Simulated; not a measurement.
# CH₇AlO₂Si: one molecule under many settings

How do the results and run time of CH₇AlO₂Si respond when the settings are drawn wide?

Program: an electronic-structure code, Gaussian basis. Level of theory: the settings change from run to run. These are calculated values, not measurements.

## 1. The molecule

The geometry comes from an earlier relaxation with PBE0-D4 in a triple-zeta def2 set; it is a stationary point, not always the lowest conformer.

SMILES `[CH3][Al]([OH])[O][SiH3]`, 12 atoms, charge 0, spin multiplicity 1.

Atoms are counted from 1 here; the program's logs count them from 0.

Bond lengths: C1–Al2 1.933 Å, C1–H6 1.092 Å, C1–H7 1.094 Å, C1–H8 1.094 Å, Al2–O3 1.693 Å, Al2–O4 1.687 Å, O3–H9 0.956 Å, O4–Si5 1.620 Å, Si5–H10 1.488 Å, Si5–H11 1.488 Å, Si5–H12 1.489 Å. Angles: Al2–C1–H6 111.6°, Al2–C1–H7 110.9°, Al2–C1–H8 111.1°, H6–C1–H7 107.9°, H6–C1–H8 108.3°, H7–C1–H8 106.7°, C1–Al2–O3 119.5°, C1–Al2–O4 121.5°, O3–Al2–O4 119.0°, Al2–O3–H9 123.2°, Al2–O4–Si5 173.1°, O4–Si5–H10 110.2°, O4–Si5–H11 110.3°, O4–Si5–H12 110.7°, H10–Si5–H11 108.6°, H10–Si5–H12 108.5°, H11–Si5–H12 108.4°.

## 2. r2SCAN0/def2-SVP

Set apart from the defaults: charge -1, multiplicity 2, density fitting with cc-pVTZ-jkfit, a point charge of -1.00 e beside it, D3(BJ) dispersion.

in.yaml

```yaml
crystal:
  periodic: [false, false, false]
  atoms:
    - {symbol: C, position_ang: [2.025312, 0.990444, -0.276739]}
    - {symbol: Al, position_ang: [0.652259, 0.063832, 0.719422]}
    - {symbol: O, position_ang: [0.916764, -0.317034, 2.347971]}
    - {symbol: O, position_ang: [-0.808697, -0.380768, 0.002478]}
    - {symbol: Si, position_ang: [-2.150317, -0.710650, -0.842546]}
    - {symbol: H, position_ang: [2.856269, 1.289035, 0.365191]}
    - {symbol: H, position_ang: [2.425401, 0.355071, -1.072476]}
    - {symbol: H, position_ang: [1.625417, 1.886011, -0.760407]}
    - {symbol: H, position_ang: [0.277018, -0.776847, 2.888824]}
    - {symbol: H, position_ang: [-2.040204, -2.050290, -1.481083]}
    - {symbol: H, position_ang: [-3.339014, -0.709046, 0.052960]}
    - {symbol: H, position_ang: [-2.363209, 0.305241, -1.909695]}
basis:
  gaussian: {orbitals: def2-SVP, fitting: {mean_field: cc-pVTZ-jkfit}, point_charges: [{charge: -1.00, position_ang: [7.057, -0.394, 0.398]}]}
total_charge: -1
magnetization: {spin_polarized: true, initial_magnetization: 1}
hamiltonian: {xc: {name: r2SCAN0}, dispersion: d3bj}
```

On the command line:

```
$ dft run in.yaml --threads 4 --pin off --events-out ev --progress --plain --max-ram 10444MiB
```

What it wrote:

```text
Warning: the engine holds no damping parameters fitted to this dispersion correction and functional, so the run takes those fitted to r2scan0 beside the three-body term, which d3bj leaves out (hamiltonian.dispersion, under Limitations)
Functional definition: r2SCAN0
  name "r2SCAN0"
  cite "Bursch, Neugebauer, Ehlert & Grimme, J. Chem. Phys. 156, 134105 (2022) doi:10.1063/5.0086040"
  cite "Furness, Kaplan, Ning, Perdew & Sun, J. Phys. Chem. Lett. 11, 8208 (2020) doi:10.1021/acs.jpclett.0c02405"
  cite "Furness, Kaplan, Ning, Perdew & Sun, J. Phys. Chem. Lett. 11, 9248 (2020) doi:10.1021/acs.jpclett.0c03077"
  parent r2scan
  parameter a = 0.25
  parameter k0 = 0.174
  parameter k1 = 0.065
  parameter a1 = 4.9479
  exchange = (1 - a)*r2scan_x(k0 = k0, k1 = k1, a1 = a1) + a*exact_x
  correlation = r2scan_c
689 factors; integrals over basis functions are off by at most 1.3e-1 eV
mean field evaluation 1: about -19701.3295 eV, gradient 3.6e1 eV
mean field evaluation 2: about -19698.2625 eV, gradient 4.7e1 eV
mean field evaluation 4: about -19706.8035 eV, gradient 1.3e0 eV
mean field evaluation 8: about -19706.8186 eV, gradient 1.3e-1 eV
mean field evaluation 16: about -19706.8196 eV, gradient 4.1e-3 eV
mean field -19706.81958182 eV, -724.2122618699 hartree, gradient 1.7e-5 eV, S^2 0.753596; 2 other end points of the search recorded, 0 dependent functions left out
reference -19706.81959671 eV, -724.2122624170 hartree; 29, 28 occupied and 84, 85 virtual orbitals, 689 factors
Total energy: -19706.89458189 eV, -724.2150180715 hartree
```

Run time: 4.1 s. Hardware: 4 threads of Intel Xeon at 2.60GHz, shared host.

⟨S²⟩ 0.754.

## 3. B3LYP5/aug-cc-pVTZ

Options: coordinates scaled by 0.92, high accuracy.

in.yaml

```yaml
crystal:
  periodic: [false, false, false]
  atoms:
    - {symbol: C, position_ang: [1.863287, 0.911208, -0.254600]}
    - {symbol: Al, position_ang: [0.600078, 0.058726, 0.661869]}
    - {symbol: O, position_ang: [0.843423, -0.291671, 2.160133]}
    - {symbol: O, position_ang: [-0.744001, -0.350306, 0.002279]}
    - {symbol: Si, position_ang: [-1.978292, -0.653798, -0.775142]}
    - {symbol: H, position_ang: [2.627768, 1.185912, 0.335976]}
    - {symbol: H, position_ang: [2.231369, 0.326666, -0.986678]}
    - {symbol: H, position_ang: [1.495383, 1.735131, -0.699574]}
    - {symbol: H, position_ang: [0.254856, -0.714700, 2.657718]}
    - {symbol: H, position_ang: [-1.876987, -1.886267, -1.362596]}
    - {symbol: H, position_ang: [-3.071893, -0.652322, 0.048723]}
    - {symbol: H, position_ang: [-2.174152, 0.280822, -1.756919]}
basis:
  gaussian: {orbitals: aug-cc-pVTZ}
hamiltonian: {xc: {name: B3LYP5}}
accuracy: high
output: {forces: true}
```

Launched as before.

What it wrote, shortened:

```text
Functional definition: B3LYP5
  name "B3LYP5"
  cite "Stephens, Devlin, Chabalowski & Frisch, J. Phys. Chem. 98, 11623 (1994) doi:10.1021/j100096a001"
  cite "Becke, Phys. Rev. A 38, 3098 (1988) doi:10.1103/PhysRevA.38.3098"
  cite "Lee, Yang & Parr, Phys. Rev. B 37, 785 (1988) doi:10.1103/PhysRevB.37.785"
  cite "Vosko, Wilk & Nusair, Can. J. Phys. 58, 1200 (1980) doi:10.1139/p80-159"
[...]
6041 factors; integrals over basis functions are off by at most 3.3e-9 eV
[...]
mean field -19720.07433147 eV, -724.6993649352 hartree, gradient 1.7e-8 eV, S^2 0.000000; 0 other end points of the search recorded, 0 dependent functions left out
[...]
reference -19720.07439087 eV, -724.6993671180 hartree; 28, 28 occupied and 371, 371 virtual orbitals, 6041 factors
Total energy: -19720.07439087 eV, -724.6993671180 hartree
[...]
Atom 2 at     0.843423    -0.291671     2.160133 Å, force     4.093584     1.064215     2.632722 eV/Å
Atom 3 at    -0.744001    -0.350306     0.002279 Å, force     0.910889    -0.060122     1.227945 eV/Å
Atom 4 at    -1.978292    -0.653798    -0.775142 Å, force    -3.671888    -0.912885    -2.260166 eV/Å
Atom 5 at     2.627768     1.185912     0.335976 Å, force     2.822717     1.026734     2.110699 eV/Å
Atom 6 at     2.231369     0.326666    -0.986678 Å, force     1.367893    -2.070609    -2.677609 eV/Å
Atom 7 at     1.495383     1.735131    -0.699574 Å, force    -1.274710     3.001320    -1.651378 eV/Å
Atom 8 at     0.254856    -0.714700     2.657718 Å, force    -3.356335    -2.604420     3.458643 eV/Å
Atom 9 at    -1.876987    -1.886267    -1.362596 Å, force     0.095153    -2.554485    -1.274474 eV/Å
Atom 10 at    -3.071893    -0.652322     0.048723 Å, force    -2.360202    -0.024450     1.608701 eV/Å
Atom 11 at    -2.174152     0.280822    -1.756919 Å, force    -0.508709     1.885720    -2.072056 eV/Å
Dipole moment:    -0.001173    -0.015498     0.040625 e Å
```

It took 51 s on 4 threads of Intel Xeon at 2.60GHz, shared host; peak memory 5.9 GiB.

Largest force 5.478 eV/Å, dipole 0.21 D.

## 4. BHLYP/cc-pVTZ-DK

Set apart from the defaults: atoms shaken by 0.08 Å, D3(BJ) dispersion, relativity set to none.

in.yaml

```yaml
crystal:
  periodic: [false, false, false]
  atoms:
    - {symbol: C, position_ang: [1.983792, 0.940342, -0.263869]}
    - {symbol: Al, position_ang: [0.629071, 0.089081, 0.753370]}
    - {symbol: O, position_ang: [0.963378, -0.179538, 2.356273]}
    - {symbol: O, position_ang: [-0.933119, -0.320895, -0.033672]}
    - {symbol: Si, position_ang: [-2.230299, -0.776599, -0.847304]}
    - {symbol: H, position_ang: [2.898164, 1.343784, 0.360321]}
    - {symbol: H, position_ang: [2.491198, 0.377750, -0.997514]}
    - {symbol: H, position_ang: [1.469983, 1.948914, -0.561919]}
    - {symbol: H, position_ang: [0.209405, -0.700983, 2.701317]}
    - {symbol: H, position_ang: [-2.112518, -1.955918, -1.534796]}
    - {symbol: H, position_ang: [-3.454230, -0.693394, 0.006995]}
    - {symbol: H, position_ang: [-2.434389, 0.166036, -1.821281]}
basis:
  gaussian: {orbitals: cc-pVTZ-DK}
hamiltonian: {xc: {name: BHLYP}, dispersion: d3bj, pseudopotentials: {relativity: none}}
```

Same command.

What it wrote:

```text
Functional definition: BHLYP
  name "BHLYP"
  cite "Becke, J. Chem. Phys. 98, 1372 (1993) doi:10.1063/1.464304"
  cite "Becke, Phys. Rev. A 38, 3098 (1988) doi:10.1103/PhysRevA.38.3098"
  cite "Lee, Yang & Parr, Phys. Rev. B 37, 785 (1988) doi:10.1103/PhysRevB.37.785"
  parameter a = 0.5
  exchange = (1 - a)*b88_x + a*exact_x
  correlation = lyp_c
1605 factors; their error is unknown
mean field evaluation 1: about -19706.3583 eV, gradient 7.8e1 eV
mean field evaluation 2: about -19701.5083 eV, gradient 9.4e1 eV
mean field evaluation 4: about -19716.8794 eV, gradient 3.1e0 eV
mean field evaluation 8: about -19716.9016 eV, gradient 3.0e-2 eV
mean field -19717.10583208 eV, -724.5902745948 hartree, gradient 6.2e-5 eV, S^2 0.000000; 0 other end points of the search recorded, 0 dependent functions left out
reference -19717.10604773 eV, -724.5902825197 hartree; 28, 28 occupied and 228, 228 virtual orbitals, 1605 factors
WARN: the results are in doubt because the basis set is contracted for relativity, which is off
Total energy: -19717.42180143 eV, -724.6018862541 hartree
In doubt: the basis set is contracted for relativity, which is off
```

Run time: 2.1 s. Hardware: 4 threads of Intel Xeon at 2.60GHz, shared host.

## 5. B3LYP/x2c-TZVPPall

in.yaml

```yaml
crystal:
  periodic: [false, false, false]
  atoms:
    - {symbol: C, position_ang: [2.025312, 0.990444, -0.276739]}
    - {symbol: Al, position_ang: [0.652259, 0.063832, 0.719422]}
    - {symbol: O, position_ang: [0.916764, -0.317034, 2.347971]}
    - {symbol: O, position_ang: [-0.808697, -0.380768, 0.002478]}
    - {symbol: Si, position_ang: [-2.150317, -0.710650, -0.842546]}
    - {symbol: H, position_ang: [2.856269, 1.289035, 0.365191]}
    - {symbol: H, position_ang: [2.425401, 0.355071, -1.072476]}
    - {symbol: H, position_ang: [1.625417, 1.886011, -0.760407]}
    - {symbol: H, position_ang: [0.277018, -0.776847, 2.888824]}
    - {symbol: H, position_ang: [-2.040204, -2.050290, -1.481083]}
    - {symbol: H, position_ang: [-3.339014, -0.709046, 0.052960]}
    - {symbol: H, position_ang: [-2.363209, 0.305241, -1.909695]}
basis:
  gaussian: {orbitals: x2c-TZVPPall}
hamiltonian: {xc: {name: B3LYP}}
output: {forces: true}
```

Launched as before.

What it wrote, shortened:

```text
Functional definition: B3LYP
  name "B3LYP"
  cite "Stephens, Devlin, Chabalowski & Frisch, J. Phys. Chem. 98, 11623 (1994) doi:10.1021/j100096a001"
  cite "Becke, Phys. Rev. A 38, 3098 (1988) doi:10.1103/PhysRevA.38.3098"
  cite "Lee, Yang & Parr, Phys. Rev. B 37, 785 (1988) doi:10.1103/PhysRevB.37.785"
  cite "Vosko, Wilk & Nusair, Can. J. Phys. 58, 1200 (1980) doi:10.1139/p80-159"
[...]
1483 factors; their error is unknown
[...]
mean field -19760.47353570 eV, -726.1840083071 hartree, gradient 6.1e-5 eV, S^2 0.000000; 0 other end points of the search recorded, 0 dependent functions left out
[...]
reference -19760.47385470 eV, -726.1840200301 hartree; 28, 28 occupied and 247, 247 virtual orbitals, 1483 factors
Total energy: -19760.47385470 eV, -726.1840200301 hartree
Relativity: scalar
Atom 0 at     2.025312     0.990444    -0.276739 Å, force     0.087161     0.054567    -0.046176 eV/Å
[...]
Atom 2 at     0.916764    -0.317034     2.347971 Å, force     0.021492    -0.011952     0.071224 eV/Å
Atom 3 at    -0.808697    -0.380768     0.002478 Å, force     0.028683     0.003669     0.021208 eV/Å
Atom 4 at    -2.150317    -0.710650    -0.842546 Å, force    -0.220750    -0.059232    -0.135004 eV/Å
Atom 5 at     2.856269     1.289035     0.365191 Å, force    -0.031848    -0.006687    -0.045950 eV/Å
Atom 6 at     2.425401     0.355071    -1.072476 Å, force    -0.008552     0.037095     0.033726 eV/Å
Atom 7 at     1.625417     1.886011    -0.760407 Å, force     0.032017    -0.037938     0.020965 eV/Å
Atom 8 at     0.277018    -0.776847     2.888824 Å, force    -0.007895    -0.021809     0.059341 eV/Å
Atom 9 at    -2.040204    -2.050290    -1.481083 Å, force    -0.013045     0.090549     0.042176 eV/Å
Atom 10 at    -3.339014    -0.709046     0.052960 Å, force     0.077507    -0.000172    -0.066291 eV/Å
Atom 11 at    -2.363209     0.305241    -1.909695 Å, force     0.007495    -0.070356     0.072508 eV/Å
Dipole moment:    -0.016620    -0.008858     0.002579 e Å
```

Wall time 4.2 s (4 threads of Intel Xeon at 2.60GHz, shared host); peak memory 0.83 GiB.

Largest force 0.265 eV/Å, dipole 0.09 D.

## 6. HSE06/x2c-TZVPPall

Set apart from the defaults: D4 dispersion.

in.yaml, as its differences from that of step 5:

```diff
@@ -17,3 +17,3 @@
   gaussian: {orbitals: x2c-TZVPPall}
-hamiltonian: {xc: {name: B3LYP}}
+hamiltonian: {xc: {name: HSE06}, dispersion: d4}
 output: {forces: true}
```

Same command.

What it wrote, shortened:

```text
Functional definition: HSE06
  name "HSE06"
  cite "Heyd, Scuseria & Ernzerhof, J. Chem. Phys. 118, 8207 (2003) doi:10.1063/1.1564060"
  cite "Krukau, Vydrov, Izmaylov & Scuseria, J. Chem. Phys. 125, 224106 (2006) doi:10.1063/1.2404663"
  cite "Heyd & Scuseria, J. Chem. Phys. 120, 7274 (2004) doi:10.1063/1.1668634"
  cite "Ernzerhof & Perdew, J. Chem. Phys. 109, 3313 (1998) doi:10.1063/1.476928"
  cite "Perdew, Burke & Ernzerhof, Phys. Rev. Lett. 77, 3865 (1996) doi:10.1103/PhysRevLett.77.3865"
  parent pbe
[...]
  # The whole range is PBE's own exchange, as in plane waves. The composition of these papers is wPBEh.
[...]
1483 factors; their error is unknown
136 factors; integrals over basis functions are off by at most 1.1e-6 eV
[...]
Atom 2 at     0.916764    -0.317034     2.347971 Å, force    -0.065294    -0.036516     0.022061 eV/Å
Atom 3 at    -0.808697    -0.380768     0.002478 Å, force    -0.000419    -0.000437    -0.003391 eV/Å
Atom 4 at    -2.150317    -0.710650    -0.842546 Å, force     0.008511     0.000886     0.001431 eV/Å
Atom 5 at     2.856269     1.289035     0.365191 Å, force    -0.014851    -0.004390    -0.016254 eV/Å
Atom 6 at     2.425401     0.355071    -1.072476 Å, force    -0.008008     0.012948     0.015660 eV/Å
Atom 7 at     1.625417     1.886011    -0.760407 Å, force     0.009149    -0.018874     0.010830 eV/Å
Atom 8 at     0.277018    -0.776847     2.888824 Å, force     0.064141     0.043858    -0.046225 eV/Å
Atom 9 at    -2.040204    -2.050290    -1.481083 Å, force    -0.003430     0.012553     0.006469 eV/Å
Atom 10 at    -3.339014    -0.709046     0.052960 Å, force     0.011135     0.000563    -0.011197 eV/Å
Atom 11 at    -2.363209     0.305241    -1.909695 Å, force    -0.001242    -0.009787     0.011429 eV/Å
Dipole moment:    -0.008894    -0.004976     0.000707 e Å
```

Wall time 4.5 s (4 threads of Intel Xeon at 2.60GHz, shared host); peak memory 0.88 GiB.

Largest force 0.090 eV/Å, dipole 0.05 D.

[end of part 1 of 2]
